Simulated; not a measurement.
# GaH₃+ (doublet): one geometry, many settings at scale of all distances = 1.482

What do other methods and options give for GaH₃+ (doublet) at this geometry, and how long do they take?

Computed with an electronic-structure code, Gaussian basis. Level: the settings change from run to run.

14 further runs of the same task are left out: 1 for a known fault of the program, 12 that didn't finish, 1 set aside as unsound or not needed.

### 1 The system

The geometry derives from a PBE0/def2-TZVP stationary point (not a proven minimum). All distances are scaled together. No spin-orbit coupling is included. The filled d shell of Ga may be among the frozen orbitals whatever the setting's name suggests; the logs give the count.

4 atoms, charge 1, spin multiplicity 2.

Atoms are counted from 1 here; the program's logs count them from 0.

No contacts short enough for the rule that draws bonds.

Geometry (Å):

```xyz
4

Ga    0.00000    0.03754    0.00000
H     0.00000   -3.03404    0.00000
H     0.00000    0.21850   -2.26327
H     0.00000    0.21850    2.26327
```

### 2 MP2 on UHF/def2-mTZVP

Contents of in.yaml:

```yaml
crystal:
  periodic: [false, false, false]
  atoms:
    - {symbol: Ga, position_ang: [0.000000, 0.037544, 0.000000]}
    - {symbol: H, position_ang: [0.000000, -3.034036, 0.000000]}
    - {symbol: H, position_ang: [0.000000, 0.218503, -2.263266]}
    - {symbol: H, position_ang: [0.000000, 0.218503, 2.263266]}
basis:
  gaussian: {orbitals: def2-mTZVP, fitting: {mean_field: def2-universal-jkfit}}
total_charge: 1
magnetization: {spin_polarized: true, initial_magnetization: 1}
correlation: {method: mp2, electrons: outside_noble_gas}
scf: {lower_state_search: light}
output: {forces: true}
```

Command:

```sh
$ dft run in.yaml --threads 1 --pin off --events-out ev --progress --plain --max-ram 2393MiB
```

The log of the run:

```text
Functional definition: HF
  name "HF"
  cite "Fock, Z. Phys. 61, 126 (1930) doi:10.1007/BF01340294"
  parent pbe
  exchange = exact_x
  correlation = 0
320 factors; integrals over basis functions are off by at most 1.2e0 eV
mean field evaluation 1: about -52366.3469 eV, gradient 6.1e0 eV
mean field evaluation 2: about -52367.2088 eV, gradient 2.7e0 eV
mean field evaluation 4: about -52367.4088 eV, gradient 2.7e-1 eV
mean field evaluation 8: about -52367.4093 eV, gradient 2.4e-2 eV
mean field evaluation 16: about -52367.4094 eV, gradient 7.1e-5 eV
mean field evaluation 32: about -52368.3043 eV, gradient 6.0e0 eV
mean field evaluation 64: about -52368.4583 eV, gradient 1.5e-2 eV
mean field -52368.95295038 eV, -1924.5235239752 hartree, gradient 1.9e-6 eV, S^2 1.722890; 7 other end points of the search recorded, 0 dependent functions left out
14 core orbitals not correlated: weight in the atoms' cores, before any rotation towards them, 1.000 or more for the frozen orbitals, at most 0.000 for the correlated occupied ones
reference -52368.95295038 eV, -1924.5235239752 hartree; 3, 2 occupied and 28, 29 virtual orbitals, 320 factors
second order -0.69993562 eV of doubles, -0.00000000 eV of singles
the calculation of the forces begins
WARN: the results are in doubt because the forces break the atoms' symmetry
Total energy: -52369.65288600 eV, -1924.5492461348 hartree
Atom 0 at     0.000000     0.037544     0.000000 Å, force    -0.000000     0.119975     0.034649 eV/Å
Atom 1 at     0.000000    -3.034036     0.000000 Å, force     0.000000     0.004135    -0.016703 eV/Å
Atom 2 at     0.000000     0.218503    -2.263266 Å, force    -0.000000    -0.072672     0.585122 eV/Å
Atom 3 at     0.000000     0.218503     2.263266 Å, force     0.000000    -0.051438    -0.603068 eV/Å
Dipole moment:     0.000000     0.039443    -0.003755 e Å
In doubt: the forces break the atoms' symmetry
```

Run time: 1.3 s. Hardware: 1 thread of Arm Neoverse V2, shared host.

From the report: ⟨S²⟩ of the determinant 1.723 (pure doublet: 0.75). The determinant is far from a pure spin state, so its energy mixes those of several spin states (harmless only where they are near-degenerate, as at dissociation). Mind the lines of doubt at the end of the log.

### 3 HF/def2-SVP

Edit in.yaml of step 2 so:

```diff
@@ -8,7 +8,7 @@
 basis:
-  gaussian: {orbitals: def2-mTZVP, fitting: {mean_field: def2-universal-jkfit}}
+  gaussian: {orbitals: def2-SVP}
 total_charge: 1
 magnetization: {spin_polarized: true, initial_magnetization: 1}
-correlation: {method: mp2, electrons: outside_noble_gas}
+hamiltonian: {xc: hf}
 scf: {lower_state_search: light}
-output: {forces: true}
+output: {orbitals: {seedname: orbitals}}
```

Same command.

The log of the run:

```text
Functional definition: HF
  name "HF"
  cite "Fock, Z. Phys. 61, 126 (1930) doi:10.1007/BF01340294"
  parent pbe
  exchange = exact_x
  correlation = 0
472 factors; integrals over basis functions are off by at most 1.1e-3 eV
mean field evaluation 1: about -52359.6679 eV, gradient 6.1e0 eV
mean field evaluation 2: about -52359.6689 eV, gradient 6.1e0 eV
mean field evaluation 4: about -52360.7059 eV, gradient 6.1e-1 eV
mean field evaluation 8: about -52360.7131 eV, gradient 6.1e-3 eV
mean field evaluation 16: about -52360.7131 eV, gradient 1.5e-3 eV
mean field evaluation 32: about -52362.1920 eV, gradient 1.2e-5 eV
mean field evaluation 64: about -52359.6679 eV, gradient 6.1e0 eV
mean field -52362.19201725 eV, -1924.2750642655 hartree, gradient 1.2e-5 eV, S^2 1.717329; 5 other end points of the search recorded, 0 dependent functions left out
reference -52362.19201725 eV, -1924.2750642655 hartree; 17, 16 occupied and 30, 31 virtual orbitals, 472 factors
Total energy: -52362.19201725 eV, -1924.2750642655 hartree
```

It took 0.96 s on 1 thread of Arm Neoverse V2, shared host.

From the report: ⟨S²⟩ of the determinant 1.717 (pure doublet: 0.75). The determinant is far from a pure spin state, so its energy mixes those of several spin states (harmless only where they are near-degenerate, as at dissociation).

### 4 MP2 on ROHF/STO-3G

Contents of in.yaml:

```yaml
crystal:
  periodic: [false, false, false]
  atoms:
    - {symbol: Ga, position_ang: [0.000000, 0.037544, 0.000000]}
    - {symbol: H, position_ang: [0.000000, -3.034036, 0.000000]}
    - {symbol: H, position_ang: [0.000000, 0.218503, -2.263266]}
    - {symbol: H, position_ang: [0.000000, 0.218503, 2.263266]}
basis:
  gaussian: {orbitals: STO-3G}
total_charge: 1
magnetization: {spin_polarized: false, initial_magnetization: 1}
correlation: {method: mp2, electrons: all}
accuracy: high
```

Launched as before.

The log of the run (excerpt; [...] marks lines left out):

```text
Functional definition: HF
  name "HF"
  cite "Fock, Z. Phys. 61, 126 (1930) doi:10.1007/BF01340294"
  parent pbe
[...]
245 factors; integrals over basis functions are off by at most 1.6e-8 eV
[...]
mean field -51756.38777241 eV, -1902.0121688964 hartree, gradient 6.4e-8 eV, S^2 0.750000; 6 other end points of the search recorded, 0 dependent functions left out
[...]
unrestricted determinant -51760.31430816 eV, -1902.1564664237 hartree, S^2 2.1456
reference -51756.38777241 eV, -1902.0121688964 hartree; 17, 16 occupied and 4, 5 virtual orbitals, 245 factors
second order -2.12182992 eV of doubles, -0.00058299 eV of singles
WARN: the method's energy lies above the unrestricted determinant's, so it is not that of the lowest state
Total energy: -51758.51018532 eV, -1902.0901661322 hartree
```

It took 0.3 s on 1 thread of Arm Neoverse V2, shared host.

The report marks this result as in doubt.

### 5 CASSCF(1,5)/STO-3G

Edit in.yaml of step 4 so:

```diff
@@ -11,3 +11,3 @@
 magnetization: {spin_polarized: false, initial_magnetization: 1}
-correlation: {method: mp2, electrons: all}
-accuracy: high
+correlation: {active_space: {window: {electrons: 1, orbitals: 5}}}
+scf: {lower_state_search: off}
```

Launched as before.

The log of the run (excerpt; [...] marks lines left out):

```text
Functional definition: HF
  name "HF"
  cite "Fock, Z. Phys. 61, 126 (1930) doi:10.1007/BF01340294"
  parent pbe
[...]
203 factors; integrals over basis functions are off by at most 1.2e-4 eV
[...]
mean field -51756.38782001 eV, -1902.0121706456 hartree, gradient 1.6e-6 eV, S^2 0.750000; 0 other end points of the search recorded, 0 dependent functions left out
reference -51756.38782001 eV, -1902.0121706456 hartree; 17, 16 occupied and 4, 5 virtual orbitals, 203 factors
state -51756.38782001 eV, -1902.0121706456 hartree
Total energy: -51756.38782001 eV, -1902.0121706456 hartree
Checks for a lower state left out: stability, starts, cluster_reference, orbital_swaps, neighbouring_geometries, increment
```

It took 0.12 s on 1 thread of Arm Neoverse V2, shared host.

From the report: 5 determinants; active occupations 1.00, 0.00, 0.00, 0.00, 0.00. With so small a space the active step adds no correlation: the energy is the mean field's.

### 6 CCSD(T)/def2-mTZVP

Contents of in.yaml:

```yaml
crystal:
  periodic: [false, false, false]
  atoms:
    - {symbol: Ga, position_ang: [0.000000, 0.037544, 0.000000]}
    - {symbol: H, position_ang: [0.000000, -3.034036, 0.000000]}
    - {symbol: H, position_ang: [0.000000, 0.218503, -2.263266]}
    - {symbol: H, position_ang: [0.000000, 0.218503, 2.263266]}
basis:
  gaussian: {orbitals: def2-mTZVP}
total_charge: 1
magnetization: {spin_polarized: true, initial_magnetization: 1}
hamiltonian: {xc: {name: PBE0}, pseudopotentials: {relativity: scalar}}
correlation: {method: ccsd_t, electrons: valence}
```

The command is unchanged.

The log of the run (excerpt; [...] marks lines left out):

```text
Functional definition: PBE0
  name "PBE0"
  cite "Adamo & Barone, J. Chem. Phys. 110, 6158 (1999) doi:10.1063/1.478522"
  cite "Perdew, Burke & Ernzerhof, Phys. Rev. Lett. 77, 3865 (1996) doi:10.1103/PhysRevLett.77.3865"
  parent pbe
[...]
440 factors; integrals over basis functions are off by at most 5.4e-4 eV
[...]
mean field -52815.62078825 eV, -1940.9382642546 hartree, gradient 5.9e-7 eV, S^2 1.515740; 6 other end points of the search recorded, 0 dependent functions left out
9 core orbitals not correlated: weight in the atoms' cores, before any rotation towards them, 1.000 or more for the frozen orbitals, at most 0.000 for the correlated occupied ones
reference -52778.67365291 eV, -1939.5804820745 hartree; 8, 7 occupied and 28, 29 virtual orbitals, 440 factors
second order -4.65053782 eV of doubles, -0.40303472 eV of singles
cycle   1  -4.52143277 eV  change    5.1e-1 eV  update   8.7e-2
[...]
cycle  17  -5.05188340 eV  change    8.6e-6 eV  update   1.7e-5
perturbative correction -0.29218060 eV, -0.0107374392 hartree
WARN: the results are in doubt because among natural orbitals full CI differs from the method by -0.091 eV
Total energy: -52784.01771692 eV, -1939.7768728044 hartree
Relativity: scalar
In doubt: among natural orbitals full CI differs from the method by -0.091 eV
```

Run time: 4.8 s. Hardware: 1 thread of Arm Neoverse V2, shared host.

From the report: ⟨S²⟩ of the determinant 1.516 (pure doublet: 0.75); correlation -5.3441 eV; T1 0.029; largest double amplitude 0.24. The determinant is far from a pure spin state, so its energy mixes those of several spin states (harmless only where they are near-degenerate, as at dissociation). The orbitals are Kohn-Sham ones, so correlation energy and T1 don't compare with those on Hartree-Fock orbitals. Mind the lines of doubt at the end of the log.

### 7 MP2 on ROHF/def2-TZVP

Contents of in.yaml:

```yaml
crystal:
  periodic: [false, false, false]
  atoms:
    - {symbol: Ga, position_ang: [0.000000, 0.037544, 0.000000]}
    - {symbol: H, position_ang: [0.000000, -3.034036, 0.000000]}
    - {symbol: H, position_ang: [0.000000, 0.218503, -2.263266]}
    - {symbol: H, position_ang: [0.000000, 0.218503, 2.263266]}
basis:
  gaussian: {orbitals: def2-TZVP}
total_charge: 1
magnetization: {spin_polarized: false, initial_magnetization: 1}
correlation: {method: mp2, electrons: outside_noble_gas}
accuracy: high
output: {forces: true}
```

Same command.

The log of the run (excerpt; [...] marks lines left out):

```text
Functional definition: HF
  name "HF"
  cite "Fock, Z. Phys. 61, 126 (1930) doi:10.1007/BF01340294"
  parent pbe
[...]
988 factors; integrals over basis functions are off by at most 4.4e-9 eV
[...]
mean field -52367.56582676 eV, -1924.4725481226 hartree, gradient 2.4e-8 eV, S^2 0.750000; 1 other end points of the search recorded, 0 dependent functions left out
[...]
unrestricted determinant -52369.06319556 eV, -1924.5275754109 hartree, S^2 1.7176
14 core orbitals not correlated: weight in the atoms' cores, before any rotation towards them, 1.000 or more for the frozen orbitals, at most 0.000 for the correlated occupied ones
reference -52367.56582676 eV, -1924.4725481226 hartree; 3, 2 occupied and 49, 50 virtual orbitals, 988 factors
second order -1.94967341 eV of doubles, -0.00041351 eV of singles
[...]
Total energy: -52369.51591369 eV, -1924.5442124953 hartree
Atom 0 at     0.000000     0.037544     0.000000 Å, force    -0.000000     0.450338    -0.000000 eV/Å
Atom 1 at     0.000000    -3.034036     0.000000 Å, force    -0.000000     0.076508     0.000000 eV/Å
Atom 2 at     0.000000     0.218503    -2.263266 Å, force     0.000000    -0.263423     2.724175 eV/Å
Atom 3 at     0.000000     0.218503     2.263266 Å, force     0.000000    -0.263423    -2.724175 eV/Å
Dipole moment:     0.000000    -0.009643     0.000000 e Å
```

Run time: 3.1 s. Hardware: 1 thread of Arm Neoverse V2, shared host.

### 8 CCSD on UHF/6-31G*

Contents of in.yaml:

```yaml
crystal:
  periodic: [false, false, false]
  atoms:
    - {symbol: Ga, position_ang: [0.000000, 0.037544, 0.000000]}
    - {symbol: H, position_ang: [0.000000, -3.034036, 0.000000]}
    - {symbol: H, position_ang: [0.000000, 0.218503, -2.263266]}
    - {symbol: H, position_ang: [0.000000, 0.218503, 2.263266]}
basis:
  gaussian: {orbitals: "6-31G*"}
total_charge: 1
magnetization: {spin_polarized: true, initial_magnetization: 1}
correlation: {method: ccsd, electrons: outside_noble_gas}
```

Same command.

The log of the run (excerpt; [...] marks lines left out):

```text
Functional definition: HF
  name "HF"
  cite "Fock, Z. Phys. 61, 126 (1930) doi:10.1007/BF01340294"
  parent pbe
[...]
407 factors; integrals over basis functions are off by at most 6.0e-4 eV
[...]
mean field -52361.30858382 eV, -1924.2425986857 hartree, gradient 1.4e-6 eV, S^2 1.715870; 8 other end points of the search recorded, 0 dependent functions left out
determinant -52361.30858382 eV, -1924.2425986857 hartree, with singles and doubles -52362.47591866 eV, -1924.2854974497 hartree
determinant -52360.79688195 eV, -1924.2237939889 hartree, with singles and doubles -52361.88679185 eV, -1924.2638474389 hartree
determinant -52359.84063347 eV, -1924.1886525054 hartree, with singles and doubles -52362.69745083 eV, -1924.2936386068 hartree
14 core orbitals not correlated: weight in the atoms' cores, before any rotation towards them, 1.000 or more for the frozen orbitals, at most 0.000 for the correlated occupied ones
reference -52361.30858382 eV, -1924.2425986857 hartree; 3, 2 occupied and 24, 25 virtual orbitals, 407 factors
second order -0.65582220 eV of doubles, -0.00000000 eV of singles
cycle   1  -1.16811471 eV  change   -2.6e-2 eV  update   1.6e-2
[...]
cycle  17  -1.26947226 eV  change    4.2e-6 eV  update   5.1e-6
WARN: the results are in doubt because among natural orbitals full CI differs from the method by -0.187 eV
Total energy: -52362.57805608 eV, -1924.2892509308 hartree
In doubt: among natural orbitals full CI differs from the method by -0.187 eV
```

Wall time 1.9 s (1 thread of Arm Neoverse V2, shared host).

From the report: ⟨S²⟩ of the determinant 1.716 (pure doublet: 0.75); correlation -1.2695 eV; T1 0.077; largest double amplitude 0.19. The determinant is far from a pure spin state, so its energy mixes those of several spin states (harmless only where they are near-degenerate, as at dissociation). Mind the lines of doubt at the end of the log.

### 9 CASCI(3,6)/cc-pVDZ

Edit in.yaml of step 8 so:

```diff
@@ -8,5 +8,6 @@
 basis:
-  gaussian: {orbitals: "6-31G*"}
+  gaussian: {orbitals: cc-pVDZ}
 total_charge: 1
-magnetization: {spin_polarized: true, initial_magnetization: 1}
-correlation: {method: ccsd, electrons: outside_noble_gas}
+magnetization: {spin_polarized: false, initial_magnetization: 1}
+correlation: {active_space: {window: {electrons: 3, orbitals: 6}, fixed_orbitals: true}}
+output: {forces: true}
```

The command is unchanged.

The log of the run (excerpt; [...] marks lines left out):

```text
Functional definition: HF
  name "HF"
  cite "Fock, Z. Phys. 61, 126 (1930) doi:10.1007/BF01340294"
  parent pbe
[...]
450 factors; integrals over basis functions are off by at most 1.3e-3 eV
[...]
mean field -52366.61126491 eV, -1924.4374686214 hartree, gradient 2.6e-6 eV, S^2 0.750000; 1 other end points of the search recorded, 0 dependent functions left out
reference -52366.61126491 eV, -1924.4374686214 hartree; 17, 16 occupied and 25, 26 virtual orbitals, 450 factors
state -52367.65571262 eV, -1924.4758513667 hartree
[...]
Total energy: -52367.65571262 eV, -1924.4758513667 hartree
Atom 0 at     0.000000     0.037544     0.000000 Å, force    -0.000000     0.420995     0.000000 eV/Å
Atom 1 at     0.000000    -3.034036     0.000000 Å, force    -0.000000     0.001360    -0.000000 eV/Å
Atom 2 at     0.000000     0.218503    -2.263266 Å, force     0.000000    -0.211177     2.007024 eV/Å
Atom 3 at     0.000000     0.218503     2.263266 Å, force     0.000000    -0.211177    -2.007024 eV/Å
Dipole moment:     0.000000     0.019309    -0.000000 e Å
```

Run time: 0.69 s. Hardware: 1 thread of Arm Neoverse V2, shared host.

From the report: 27 determinants; active occupations 1.77, 1.00, 0.23, 0.00, 0.00, 0.00.

### 10 CISDT/6-31G*

Edit in.yaml of step 9 so:

```diff
@@ -8,6 +8,8 @@
 basis:
-  gaussian: {orbitals: cc-pVDZ}
+  gaussian: {orbitals: "6-31G*"}
 total_charge: 1
 magnetization: {spin_polarized: false, initial_magnetization: 1}
-correlation: {active_space: {window: {electrons: 3, orbitals: 6}, fixed_orbitals: true}}
+hamiltonian: {pseudopotentials: {relativity: scalar}}
+correlation: {active_space: {ras: {orbitals: [2, 1, 24], electrons: 5, max_holes: 3, max_particles: 3}, fixed_orbitals: true}}
+accuracy: high
 output: {forces: true}
```

Launched as before.

The log of the run (excerpt; [...] marks lines left out):

```text
Functional definition: HF
  name "HF"
  cite "Fock, Z. Phys. 61, 126 (1930) doi:10.1007/BF01340294"
  parent pbe
[...]
701 factors; integrals over basis functions are off by at most 3.2e-9 eV
[...]
mean field -52774.49539604 eV, -1939.4269339667 hartree, gradient 1.8e-8 eV, S^2 0.750000; 1 other end points of the search recorded, 0 dependent functions left out
reference -52774.49539604 eV, -1939.4269339667 hartree; 17, 16 occupied and 24, 25 virtual orbitals, 701 factors
state -52777.37352235 eV, -1939.5327031578 hartree
[...]
Total energy: -52777.37352235 eV, -1939.5327031578 hartree
Relativity: scalar
Atom 0 at     0.000000     0.037544     0.000000 Å, force     0.000000     0.280773     0.000000 eV/Å
Atom 1 at     0.000000    -3.034036     0.000000 Å, force    -0.000000     0.016035    -0.000000 eV/Å
Atom 2 at     0.000000     0.218503    -2.263266 Å, force    -0.000000    -0.148404     1.462489 eV/Å
Atom 3 at     0.000000     0.218503     2.263266 Å, force     0.000000    -0.148404    -1.462489 eV/Å
Dipole moment:     0.000000     0.027417    -0.000000 e Å
```

Run time: 2.2 s. Hardware: 1 thread of Arm Neoverse V2, shared host.

From the report: 24,231 determinants.

### 11 All runs side by side

 † marks a result that the program doubts.

| level | correlated | functions | energy (eV) | time |
| --- | --- | --- | --- | --- |
| MP2 on UHF/def2-mTZVP † | outside noble gas | 45 | -52369.6529 | 1.3 s |
| HF/def2-SVP |  | 47 | -52362.1920 | 0.96 s |
| MP2 on ROHF/STO-3G † | all | 21 | -51758.5102 | 0.3 s |
| CASSCF(1,5)/STO-3G |  | 21 | -51756.3878 | 0.12 s |
| CCSD(T)/def2-mTZVP (on PBE0 orbitals, relativity set) † | valence | 45 | -52784.0177 | 4.8 s |
| MP2 on ROHF/def2-TZVP | outside noble gas | 66 | -52369.5159 | 3.1 s |
| CCSD on UHF/6-31G* † | outside noble gas | 41 | -52362.5781 | 1.9 s |
| CASCI(3,6)/cc-pVDZ |  | 42 | -52367.6557 | 0.69 s |
| CISDT/6-31G* (relativity set) | outside noble gas | 41 | -52777.3735 | 2.2 s |

### 12 Results

```
quantity                                                           value
    runs                                                               9
quickest                                      CASSCF(1,5)/STO-3G, 0.12 s
 slowest  CCSD(T)/def2-mTZVP (on PBE0 orbitals, relativity set) †, 4.8 s
```

What this shows: Total energies in different bases, with other cores or another treatment of relativity can't be set against each other. CCSD(T)/def2-mTZVP (on PBE0 orbitals, relativity set) † took 40 times as long as CASSCF(1,5)/STO-3G; the jobs differ in more than the method.
